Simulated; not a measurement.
**AlGaAs2: other elements on the same sites**

The structure type of AlGaAs2 is kept and its elements are changed: Al → In, As → P. Wanted are volume, gap and formation energy of each.

Computed with an electronic-structure code (DFT PBEsol, scalar-relativistic, plane waves, PAW, unless a step's input says otherwise).

1 further run of the same task is left out (set aside as unsound or not needed). Runs told in other sessions of the task aren't counted.

## 1. The structure to begin with

The structure is trigonal, space group R3m (No. 160). Conventional cell: a = 4.009 Å, b = 4.009 Å, c = 19.633 Å, α = 90.00°, β = 90.00°, γ = 120.00°. Al (site symmetry 3m) is surrounded by 4 As at 2.45 to 2.46 Å. Ga (site symmetry 3m) is surrounded by 4 As at 2.45 to 2.46 Å. Around As (site symmetry 3m) lie 3 Ga at 2.46 Å and 1 Al at 2.46 Å. Around As (site symmetry 3m) lie 3 Al at 2.45 Å and 1 Ga at 2.45 Å.

Structure file:

```xyz
4
Lattice="2.0043 1.1572 6.5443 -2.0043 1.1572 6.5443 0.0000 -2.3143 6.5443" Properties=species:S:1:pos:R:3 pbc="T T T"
Al    0.0000    0.0000   19.6284
Ga    0.0000    0.0000    9.8191
As    0.0000    0.0000    2.4541
As    0.0000    0.0000   12.2724
```

It goes back to an entry of the Materials Project, which need not be the stable form.

It is the result of an earlier relaxation at this level (volume 22.77 Å³/atom; gap on the mesh: 0.82 eV).

## 2. Al → In, As → P: the starting cell

InGaP2 starts from the relaxed positions of AlGaAs2, with all lengths scaled by 0.996, a guess from tabulated radii.

## 3. A first look at the start (InGaP2)

input.yaml reads:

```yaml
crystal:
  lattice:
    - [1.9959858811, 1.1523829857, 6.5172614767]
    - [-1.9959858811, 1.1523829857, 6.5172614767]
    - [0.0, -2.3047659715, 6.5172614767]
  atoms:
    - { symbol: In, position: [0.9997717125, 0.9997717125, 0.9997717125] }
    - { symbol: Ga, position: [0.5001340216, 0.5001340216, 0.5001340216] }
    - { symbol: P, position: [0.1250009007, 0.1250009007, 0.1250009007] }
    - { symbol: P, position: [0.6250943652, 0.6250943652, 0.6250943652] }
basis:
  ecutwfc: 420
kpoints:
  mp_grid: { grid: [6, 6, 6] }
hamiltonian:
  xc: pbesol
scf:
  occupations: { method: gaussian, width: 0.1 }
output:
  forces: true
  stress: true
  eigenvalues: true
```

Started as:

```bash
$ dft run input.yaml --threads 1 --pin off --max-ram 2560MiB --backend cpu --events-out ev --progress --plain --runs-dir out
```

The log of the run, cut to the lines that bear on the results:

```text
Warning: RAYON_NUM_THREADS=1 ignored (pool sized by the plan → 1); use --threads N
[...]
Pseudopotentials: kind: paw
Pseudopotential: In, paw, valence charge 13, recommended cutoff 420 eV (normal), In.paw
Pseudopotential: Ga, paw, valence charge 13, recommended cutoff 420 eV (normal), Ga.paw
Pseudopotential: P, paw, valence charge 5, recommended cutoff 420 eV (normal), P.paw
Functional definition: PBEsol
[...]
Crystal: 4 atoms, lattice volume = 89.944 Å³
Basis set: ecut = 420 eV, 1779 PW (Γ), FFT grids on a1−a3, a2−a3, a3, exchange–correlation on 54×54×96 points (8 copies of the dense FFT grid, shifted against one another)
Bands: 22, of which v1, the nominal top of the filled ones, is band 18 counted from 1 (17 counted from 0)
Symmetry: 6 space group operations
Space group: R3m (ITA 160), of the structure as read, at distance tolerance 4.5e-5 Å
k-points: 32 of 216 (time reversal used)
[...]
SCF iter   1: F=—  HF=-10749.630303 eV  |F-HF|=—  |Δ(HF+E_count)|=         —  Δρ=4.99e-3  dr2=3.59e-2  ethr=1.77e-3  ⟨swp⟩=6.3  Hψ=3730  notcnv=0
[...]
SCF iter   7: F=-10749.616604 eV  HF=-10749.616604 eV  |F-HF|=3.96e-8  |Δ(HF+E_count)|=   1.08e-6  Δρ=7.89e-6  dr2=5.58e-8  ethr=2.78e-10  ⟨swp⟩=9.1  Hψ=3986  notcnv=0
[...]
SCF converged after 7 iterations
Free energy (F): -10749.616604 eV
[...]
E sigma→0 (E₀):  -10749.616604 eV
Fermi energy:    7.515481 eV
[...]
--- Forces (eV/Å), atoms counted from 1 ---
  atom   1  In     0.00000000     0.00000000    -0.08005117
  atom   2  Ga     0.00000000    -0.00000000     0.11929130
  atom   3  P     -0.00000000    -0.00000000     1.36026042
  atom   4  P      0.00000000     0.00000000    -1.39951253
[...]
--- Stress (GPa, compression-positive) ---
        1.768466       0.000000       0.000000
        0.000000       1.768466       0.000000
       -0.000000       0.000000       1.371549
  P = ⅓ Tr σ = 1.6362 GPa (16.362 kbar)
--- Band table (eV; the first three rows and the last of 32) ---
  k-point 0: bands = ["-7.5177", "-7.4706", "-7.4706", "-7.4088", "-7.4088", "-7.3151", "-7.1948", "-7.1948", "-7.0068", "-7.0068", "-5.0017", "-3.0349", "0.7912", "5.9941", "5.9941", "7.0877", "7.1020", "7.1020", "7.9191", "8.7987", "10.9211", "10.9211"]
[...]
```

It took 7.3 s on 1 thread of Intel Xeon at 2.70GHz, shared host; peak memory 0.38 GiB.

Read-out: pressure 1.6 GPa, largest force 1.40 eV/Å, gap on this mesh 0.82 eV. Stress or forces are large, so a loose relaxation on a coarse mesh comes first.

## 4. Coarse relaxation (InGaP2)

Edit input.yaml of step 3 so:

```diff
@@ -22 +22,6 @@
   eigenvalues: true
+relax:
+  adjacent_minimum: "off"
+  f_tol: 0.05
+  max_steps: 60
+  cell: { stress_tol: 0.5 }
```

Started as:

```bash
$ dft run input.yaml --threads 1 --pin off --max-ram 2560MiB --backend cpu --events-out ev --progress --plain --runs-dir out
```

The log of the run:

```text
Warning: RAYON_NUM_THREADS=1 ignored (pool sized by the plan → 1); use --threads N
basis.fft_grid_basis auto: the FFT boxes are laid along the combinations [[1, 0, -1], [0, 1, -1], [0, 0, 1]] of the cell's own vectors, 3.992, 3.992 and 6.913 Å long. The dense box has 27×27×48 points. Along the cell's own vectors, as sized, it would have 48×48×48, 3.16 times as many. Of the 6 symmetry operations that the crystal satisfies within crystal.symmetry.tolerance (time reversal apart; of a slab, those that keep its plane) the dense box along the cell's own vectors carries 6, and the one as laid loses 4 of those. basis.fft_grid_basis: typed keeps the cell's own vectors: state it where this run's energies or levels are differenced outside the engine with another run's, or held beside a run that keeps those vectors.
Engine: dft, x86_64-unknown-linux-gnu
[... 5 set-up lines as earlier in the session ...]
  exchange = pbesol_x
  correlation = pbesol_c
Crystal: 4 atoms, lattice volume = 89.944 Å³
Basis set: ecut = 420 eV, 1779 PW (Γ), FFT grids on a1−a3, a2−a3, a3, exchange–correlation on 54×54×96 points (8 copies of the dense FFT grid, shifted against one another)
Bands: 22, of which v1, the nominal top of the filled ones, is band 18 counted from 1 (17 counted from 0)
[... 2 set-up lines as earlier in the session ...]
k-points: 32 of 216 (time reversal used)
Non-local potential: In, projectors of the file, l = 0: 2, l = 1: 2, l = 2: 2, l = 3: 2
Non-local potential: Ga, projectors of the file, l = 0: 2, l = 1: 2, l = 2: 3, l = 3: 1
Non-local potential: P, projectors of the file, l = 0: 2, l = 1: 2, l = 2: 2
PAW form: soft (Blöchl's): semilocal exchange-correlation on the pseudo side does not see the compensation charge
PAW frozen core: In, regenerated for the run's functional, and the local potential with it (the file was generated under x = pbe(κ = 0.804, μ = 0.2195149727645171), c = pbe(β = 0.06672455060314922))
PAW frozen core: Ga, regenerated for the run's functional, and the local potential with it (the file was generated under x = pbe(κ = 0.804, μ = 0.2195149727645171), c = pbe(β = 0.06672455060314922))
PAW frozen core: P, regenerated for the run's functional, and the local potential with it (the file was generated under x = pbe(κ = 0.804, μ = 0.2195149727645171), c = pbe(β = 0.06672455060314922))
PAW one-centre angular grid: In, 590 points (default); XC on 64 Gauss nodes
PAW one-centre angular grid: Ga, 590 points (default); XC on 64 Gauss nodes
PAW one-centre angular grid: P, 110 points (default); XC on 64 Gauss nodes
Initial density: superposition of atomic densities (neutral atoms: chi_scale 0, normalization atom), corrected by the library's trained network
Initial wavefunctions: pseudopotential atomic-orbital guess
Functional: x = pbesol(κ = 0.804, μ = 0.12345679012345678), c = pbesol(β = 0.046)
SCF iter   1: F=—  HF=-10749.630303 eV  |F-HF|=—  |Δ(HF+E_count)|=         —  Δρ=4.99e-3  dr2=3.59e-2  ethr=1.77e-3  ⟨swp⟩=6.3  Hψ=3730  notcnv=0
preconditioner: auto → Resta (q_TF=auto, 2.342 Å⁻¹)  ε∞=4.0  [insulator: Δε(μ)=0.803 eV  Ē_g=13.554 eV  σ=0.100 eV  W_gap=1.00  n_scr=22 (ndim 8)  ℏωp=23.5 eV  f_vac=0.015  D(μ)=0.00/eV (n_scr^D=0)  ε∞_Penn≈4.0]
SCF iter   2: F=—  HF=-10749.618058 eV  |F-HF|=—  |Δ(HF+E_count)|=   1.22e-2  Δρ=2.16e-3  dr2=6.61e-3  ethr=9.97e-5  ⟨swp⟩=2.0  Hψ=1125  notcnv=0
SCF iter   3: F=—  HF=-10749.616565 eV  |F-HF|=—  |Δ(HF+E_count)|=   1.49e-3  Δρ=5.91e-4  dr2=4.13e-4  ethr=1.84e-5  ⟨swp⟩=3.0  Hψ=1316  notcnv=0
SCF iter   4: F=—  HF=-10749.616616 eV  |F-HF|=—  |Δ(HF+E_count)|=   5.13e-5  Δρ=3.29e-4  dr2=1.27e-4  ethr=1.15e-6  ⟨swp⟩=2.0  Hψ=1284  notcnv=0
SCF iter   5: F=—  HF=-10749.616596 eV  |F-HF|=—  |Δ(HF+E_count)|=   2.02e-5  Δρ=8.87e-5  dr2=9.48e-6  ethr=3.52e-7  ⟨swp⟩=2.0  Hψ=1290  notcnv=0
SCF iter   6: F=—  HF=-10749.616603 eV  |F-HF|=—  |Δ(HF+E_count)|=   7.53e-6  Δρ=3.26e-5  dr2=8.34e-7  ethr=2.63e-8  ⟨swp⟩=2.5  Hψ=1169  notcnv=0
SCF iter   7: F=-10749.616604 eV  HF=-10749.616604 eV  |F-HF|=3.99e-8  |Δ(HF+E_count)|=   1.08e-6  Δρ=7.89e-6  dr2=5.59e-8  ethr=2.78e-10  ⟨swp⟩=9.1  Hψ=3971  notcnv=0
SCF 1 converged in 7 iterations: F = -10749.616604 eV  dr2 = 5.59e-8
relax step   1: F+E_penalty+E_count = -10749.61660426 eV  Δ(F+E_penalty+E_count) = +0.000e0 eV  max|allowed force component| = 1.400e0 eV/Å  Δτ_max = 0.0000 Å  P = +1.636 GPa  Ω = 89.944 Å³  (7 SCF iters, dr2 threshold 1.00e-7 eV, accepted)
Crystal: 4 atoms, lattice volume = 91.740 Å³
Initial density: handed on by an earlier stage of this run
Initial wavefunctions: those handed on with the density
iter 1 solved again at ethr=9.60e-5 eV; its pass at ethr=3.10e-3 eV (dr2=3.45e-2 eV) is discarded
SCF iter   1: F=—  HF=-10749.762192 eV  |F-HF|=—  |Δ(HF+E_count)|=         —  Δρ=5.39e-3  dr2=3.54e-2  ethr=9.60e-5  ⟨swp⟩=1.8  Hψ=4369  notcnv=0
preconditioner: auto → Resta (q_TF=auto, 2.334 Å⁻¹)  ε∞=4.0  [insulator: Δε(μ)=0.650 eV  Ē_g=13.462 eV  σ=0.100 eV  W_gap=1.00  n_scr=22 (ndim 8)  ℏωp=23.3 eV  f_vac=0.011  D(μ)=0.00/eV (n_scr^D=0)  ε∞_Penn≈4.0]
SCF iter   2: F=—  HF=-10749.755782 eV  |F-HF|=—  |Δ(HF+E_count)|=   6.41e-3  Δρ=2.97e-3  dr2=7.92e-3  ethr=9.60e-5  ⟨swp⟩=2.1  Hψ=833  notcnv=0
SCF iter   3: F=—  HF=-10749.754272 eV  |F-HF|=—  |Δ(HF+E_count)|=   1.51e-3  Δρ=5.74e-4  dr2=4.39e-4  ethr=2.20e-5  ⟨swp⟩=2.1  Hψ=901  notcnv=0
SCF iter   4: F=—  HF=-10749.754250 eV  |F-HF|=—  |Δ(HF+E_count)|=   2.19e-5  Δρ=1.59e-4  dr2=2.73e-5  ethr=1.22e-6  ⟨swp⟩=2.1  Hψ=1288  notcnv=0
SCF iter   5: F=—  HF=-10749.754250 eV  |F-HF|=—  |Δ(HF+E_count)|=   3.59e-7  Δρ=9.76e-5  dr2=8.10e-6  ethr=7.57e-8  ⟨swp⟩=2.0  Hψ=1316  notcnv=0
SCF iter   6: F=—  HF=-10749.754246 eV  |F-HF|=—  |Δ(HF+E_count)|=   3.99e-6  Δρ=2.06e-5  dr2=5.47e-7  ethr=2.25e-8  ⟨swp⟩=2.0  Hψ=1280  notcnv=0
SCF iter   7: F=-10749.754247 eV  HF=-10749.754247 eV  |F-HF|=4.68e-8  |Δ(HF+E_count)|=   3.31e-7  Δρ=7.54e-6  dr2=4.91e-8  ethr=1.11e-9  ⟨swp⟩=7.5  Hψ=3382  notcnv=0
SCF 2 converged in 7 iterations: F = -10749.754247 eV  dr2 = 4.91e-8
relax step   2: F+E_penalty+E_count = -10749.75424663 eV  Δ(F+E_penalty+E_count) = -1.376e-1 eV  max|allowed force component| = 2.853e-1 eV/Å  Δτ_max = 0.1217 Å  P = -0.804 GPa  Ω = 91.740 Å³  energy of the carried Pulay correction = -4.396e-4 eV  (7 SCF iters, dr2 threshold 4.00e-7 eV, accepted)
Crystal: 4 atoms, lattice volume = 91.071 Å³
iter 1 solved again at ethr=3.74e-6 eV; its pass at ethr=3.10e-3 eV (dr2=1.35e-3 eV) is discarded
SCF iter   1: F=—  HF=-10749.763748 eV  |F-HF|=—  |Δ(HF+E_count)|=         —  Δρ=1.32e-3  dr2=1.39e-3  ethr=3.74e-6  ⟨swp⟩=3.0  Hψ=4256  notcnv=0
preconditioner: auto → Resta (q_TF=auto, 2.337 Å⁻¹)  ε∞=4.0  [insulator: Δε(μ)=0.623 eV  Ē_g=13.483 eV  σ=0.100 eV  W_gap=1.00  n_scr=22 (ndim 8)  ℏωp=23.3 eV  f_vac=0.007  D(μ)=0.00/eV (n_scr^D=0)  ε∞_Penn≈4.0]
SCF iter   2: F=—  HF=-10749.763449 eV  |F-HF|=—  |Δ(HF+E_count)|=   2.99e-4  Δρ=7.20e-4  dr2=4.34e-4  ethr=3.74e-6  ⟨swp⟩=1.8  Hψ=758  notcnv=0
SCF iter   3: F=—  HF=-10749.763324 eV  |F-HF|=—  |Δ(HF+E_count)|=   1.24e-4  Δρ=1.04e-4  dr2=1.84e-5  ethr=1.20e-6  ⟨swp⟩=2.0  Hψ=914  notcnv=0
SCF iter   4: F=—  HF=-10749.763317 eV  |F-HF|=—  |Δ(HF+E_count)|=   6.94e-6  Δρ=4.53e-5  dr2=2.11e-6  ethr=5.10e-8  ⟨swp⟩=2.0  Hψ=1298  notcnv=0
SCF iter   5: F=—  HF=-10749.763317 eV  |F-HF|=—  |Δ(HF+E_count)|=   4.11e-8  Δρ=2.51e-5  dr2=5.45e-7  ethr=1.11e-9  ⟨swp⟩=8.4  Hψ=3678  notcnv=0
SCF iter   6: F=-10749.763317 eV  HF=-10749.763317 eV  |F-HF|=2.71e-8  |Δ(HF+E_count)|=   2.78e-8  Δρ=6.83e-6  dr2=4.67e-8  ethr=1.11e-9  ⟨swp⟩=5.9  Hψ=3134  notcnv=0
SCF 3 converged in 6 iterations: F = -10749.763317 eV  dr2 = 4.67e-8
relax step   3: F+E_penalty+E_count = -10749.76331728 eV  Δ(F+E_penalty+E_count) = -9.071e-3 eV  max|allowed force component| = 6.657e-2 eV/Å  Δτ_max = 0.0217 Å  P = -0.175 GPa  Ω = 91.071 Å³  energy of the carried Pulay correction = -2.769e-4 eV  (6 SCF iters, dr2 threshold 4.00e-7 eV, accepted)
Crystal: 4 atoms, lattice volume = 90.858 Å³
iter 1 solved again at ethr=1.73e-7 eV; its pass at ethr=3.10e-3 eV (dr2=6.24e-5 eV) is discarded
SCF iter   1: F=—  HF=-10749.763790 eV  |F-HF|=—  |Δ(HF+E_count)|=         —  Δρ=2.96e-4  dr2=6.33e-5  ethr=1.73e-7  ⟨swp⟩=3.0  Hψ=4203  notcnv=0
preconditioner: auto → Resta (q_TF=auto, 2.338 Å⁻¹)  ε∞=4.0  [insulator: Δε(μ)=0.656 eV  Ē_g=13.495 eV  σ=0.100 eV  W_gap=1.00  n_scr=22 (ndim 8)  ℏωp=23.4 eV  f_vac=0.007  D(μ)=0.00/eV (n_scr^D=0)  ε∞_Penn≈4.0]
SCF iter   2: F=—  HF=-10749.763774 eV  |F-HF|=—  |Δ(HF+E_count)|=   1.61e-5  Δρ=1.53e-4  dr2=1.69e-5  ethr=1.73e-7  ⟨swp⟩=2.0  Hψ=808  notcnv=0
SCF iter   3: F=—  HF=-10749.763771 eV  |F-HF|=—  |Δ(HF+E_count)|=   3.06e-6  Δρ=2.49e-5  dr2=8.91e-7  ethr=4.69e-8  ⟨swp⟩=2.3  Hψ=897  notcnv=0
SCF iter   4: F=-10749.763771 eV  HF=-10749.763771 eV  |F-HF|=2.93e-9  |Δ(HF+E_count)|=   1.56e-8  Δρ=7.42e-6  dr2=6.85e-8  ethr=7.69e-10  ⟨swp⟩=8.1  Hψ=3538  notcnv=0
SCF 4 converged in 4 iterations: F = -10749.763771 eV  dr2 = 6.85e-8
relax step   4: F+E_penalty+E_count = -10749.76377127 eV  Δ(F+E_penalty+E_count) = -4.540e-4 eV  max|allowed force component| = 9.817e-3 eV/Å  Δτ_max = 0.0040 Å  P = +0.007 GPa  Ω = 90.858 Å³  energy of the carried Pulay correction = -2.250e-4 eV  (4 SCF iters, dr2 threshold 2.77e-7 eV, accepted)
Initial wavefunctions: pseudopotential atomic-orbital guess (no wavefunctions were taken with the density)
iter 1 solved again at ethr=6.56e-7 eV; its pass at ethr=3.10e-3 eV (dr2=2.36e-4 eV) is discarded
SCF iter   1: F=—  HF=-10749.763643 eV  |F-HF|=—  |Δ(HF+E_count)|=         —  Δρ=2.08e-4  dr2=9.58e-7  ethr=6.56e-7  ⟨swp⟩=3.1  Hψ=5447  notcnv=0
preconditioner: auto → Resta (q_TF=auto, 2.338 Å⁻¹)  ε∞=4.0  [insulator: Δε(μ)=0.657 eV  Ē_g=13.495 eV  σ=0.100 eV  W_gap=1.00  n_scr=22 (ndim 8)  ℏωp=23.4 eV  f_vac=0.008  D(μ)=0.00/eV (n_scr^D=0)  ε∞_Penn≈4.0]
SCF iter   2: F=—  HF=-10749.763929 eV  |F-HF|=—  |Δ(HF+E_count)|=   2.86e-4  Δρ=1.05e-4  dr2=2.72e-7  ethr=2.66e-9  ⟨swp⟩=2.8  Hψ=1336  notcnv=0
SCF iter   3: F=—  HF=-10749.764016 eV  |F-HF|=—  |Δ(HF+E_count)|=   8.69e-5  Δρ=1.96e-5  dr2=2.36e-8  ethr=7.55e-10  ⟨swp⟩=2.0  Hψ=1255  notcnv=0
SCF iter   4: F=-10749.764019 eV  HF=-10749.764019 eV  |F-HF|=1.17e-9  |Δ(HF+E_count)|=   2.85e-6  Δρ=1.24e-6  dr2=1.67e-9  ethr=1.11e-11  ⟨swp⟩=7.8  Hψ=3705  notcnv=0
SCF 5 converged in 4 iterations: F = -10749.764019 eV  dr2 = 1.67e-9
relax step   5: F+E_penalty+E_count = -10749.76401869 eV  Δ(F+E_penalty+E_count) = -2.474e-4 eV  max|allowed force component| = 9.871e-3 eV/Å  Δτ_max = 0.0000 Å  P = +0.008 GPa  Ω = 90.858 Å³  stress off target by 5.89e-2 GPa  SCF on the basis re-selected at this cell (its energy is not comparable with the rows above)  (4 SCF iters)
basis re-selected at this cell: Δ(F+E_penalty+E_count) = -2.474e-4 eV, ΔP = +0.001 GPa vs the last step (what re-selecting the basis moved, of the pressure what is left beyond the Pulay correction that the steps carried, after the strain that the cell walked since its last selection, with what the two solves' SCF thresholds leave and, on support functions, any second-order correction that the steps lacked; it is no measure of the basis error at this ecutwfc). This SCF's stress stands 5.89e-2 GPa from its target on what of the cell is left free (relax.cell.stress_tol is 5.00e-1 GPa) and its largest allowed force component is 9.87e-3 eV/Å (relax.f_tol is 5.00e-2 eV/Å): within both
SCF converged after 4 iterations
Free energy (F): -10749.764019 eV
Harris-Foulkes:  -10749.764019 eV  (|F-HF|=1.17e-9)
Internal energy: -10749.764019 eV  (E = F + TS)
E sigma→0 (E₀):  -10749.764019 eV
Entropy (-TS):   -0.000000 eV (-0.000 meV/atom)
Fermi energy:    7.384984 eV
--- Per-component energies (eV) ---
  E_band       = -114.499427
  E_kinetic    = 499.581854
  E_local      = -3617.656805  (includes V_loc(G=0)·N_el)
  E_nonlocal   = 863.132031
  E_hartree    = 1575.492849
  E_xc         = -403.591684
  E_vxc        = -278.940659  (∫ρ·V_xc dr)
  E_paw        = -7143.195572  (= ΣΔE_a)
  E_vpaw       = -731.601799  (= ΣTr[D̂ρ^β])
  E_aug_tail   = -0.000079  (compensation charges beyond the density's cutoff)
  E_ewald      = -2524.717687
  E_core_change = 1.191072  (= ΣΔE_core)
  E_smearing   = -0.000000  (= −TS)
  E_closure    = -0.000000  (closes the sum)
  Σ components = -10749.764019   (vs F -10749.764019, Δ=0.00e0)
--- Forces (eV/Å), atoms counted from 1 ---
  atom   1  In     0.00000000    -0.00000000     0.00917473
  atom   2  Ga     0.00000000    -0.00000000     0.00784142
  atom   3  P     -0.00000000     0.00000000    -0.00714712
  atom   4  P      0.00000000     0.00000000    -0.00987189
  max |Σ_I F_I| component: 2.86e-6 eV/Å
--- Stress (GPa, compression-positive) ---
        0.041252       0.000000       0.000000
        0.000000       0.041252       0.000000
        0.000000       0.000000      -0.058878
  P = ⅓ Tr σ = 0.0079 GPa (0.079 kbar)
--- Band table (eV; the first three rows and the last of 32) ---
  k-point 0: bands = ["-7.7472", "-7.6810", "-7.6810", "-7.6146", "-7.6146", "-7.2336", "-7.1622", "-7.1622", "-7.0045", "-7.0045", "-5.0659", "-3.1330", "0.6786", "5.7956", "5.7956", "6.8362", "7.0513", "7.0513", "7.7086", "8.6915", "10.7638", "10.7638"]
  k-point 1: bands = ["-7.7447", "-7.6900", "-7.6737", "-7.6180", "-7.6135", "-7.2461", "-7.1643", "-7.1432", "-7.0159", "-7.0016", "-4.7567", "-2.9328", "0.8600", "4.1959", "5.1433", "5.4705", "6.4317", "6.4974", "9.0627", "9.7643", "10.4620", "11.3309"]
  k-point 2: bands = ["-7.7460", "-7.7023", "-7.6607", "-7.6241", "-7.6096", "-7.2987", "-7.1380", "-7.1124", "-7.0343", "-6.9876", "-3.9157", "-2.5391", "0.9307", "2.7346", "3.2459", "4.9734", "5.2529", "5.6908", "9.0833", "9.9612", "10.7405", "12.3116"]
  k-point 31: bands = ["-7.7446", "-7.6802", "-7.6802", "-7.6139", "-7.6139", "-7.2416", "-7.1636", "-7.1636", "-7.0050", "-7.0050", "-4.4890", "-4.1593", "3.0545", "3.3537", "6.0102", "6.0102", "6.6565", "6.6565", "8.2040", "9.4159", "11.2482", "11.2482"]
--- Relaxed structure (4 steps of the walk, 4 accepted, 1 SCFs on fresh bases) ---
  F+E_penalty+E_count = -10749.76401869 eV   max|allowed force component| = 9.871e-3 eV/Å   (the final SCF, on the basis selected at the relaxed cell)
  cell:  # Å, volume = 90.8584 Å³
    - [1.9998509288560395, 1.1546144720973863, 6.558117920046561]
    - [-1.9998509288560395, 1.1546144720973863, 6.558117920046561]
    - [-2.1441925582633085e-18, -2.309228944245086, 6.558117920037703]
  atoms:
    - { symbol: In, position: [1.000663756154827, 1.000663756154827, 1.0006637561548273] }
    - { symbol: Ga, position: [0.5000194855154496, 0.5000194855154496, 0.5000194855154496] }
    - { symbol: P, position: [0.12990986194728618, 0.12990986194728618, 0.12990986194728615] }
    - { symbol: P, position: [0.619407896382437, 0.619407896382437, 0.6194078963824368] }
```

It took 38 s on 1 thread of Intel Xeon at 2.70GHz, shared host; peak memory 0.4 GiB.

Relaxation path:

| step | energy from step 1 (eV/cell) | largest force component (eV/Å) | pressure (GPa) | volume (Å³) |
| --- | --- | --- | --- | --- |
| 1 | 0.0000 | 1.3995 | 1.64 | 89.94 |
| 2 | -0.1376 | 0.2853 | -0.80 | 91.74 |
| 3 | -0.1467 | 0.0666 | -0.17 | 91.07 |
| 4 | -0.1472 | 0.0098 | 0.01 | 90.86 |
| 5 | -0.1474 | 0.0099 | 0.01 | 90.86 |

Step 1 is the start. Step 5 repeats the geometry before it on a plane-wave basis chosen anew for that cell, so its energy need not be comparable with the rows above.

Lengths and angles in the start's conventional setting:

|  | before | after | change |
| --- | --- | --- | --- |
| a (Å) | 3.992 | 4.000 | +0.2 % |
| b (Å) | 3.992 | 4.000 | +0.2 % |
| c (Å) | 19.552 | 19.674 | +0.6 % |
| volume (Å³/atom) | 22.49 | 22.71 | +1.0 % |
| shortest distance (Å) | 2.442 | 2.349 | -3.8 % |
| space group (0.01 Å) | R3m | R3m | same |

Forces and stress were held to the start's 6 operations: a distortion of lower symmetry was not tested.

(Continued in part 2 of 2.)
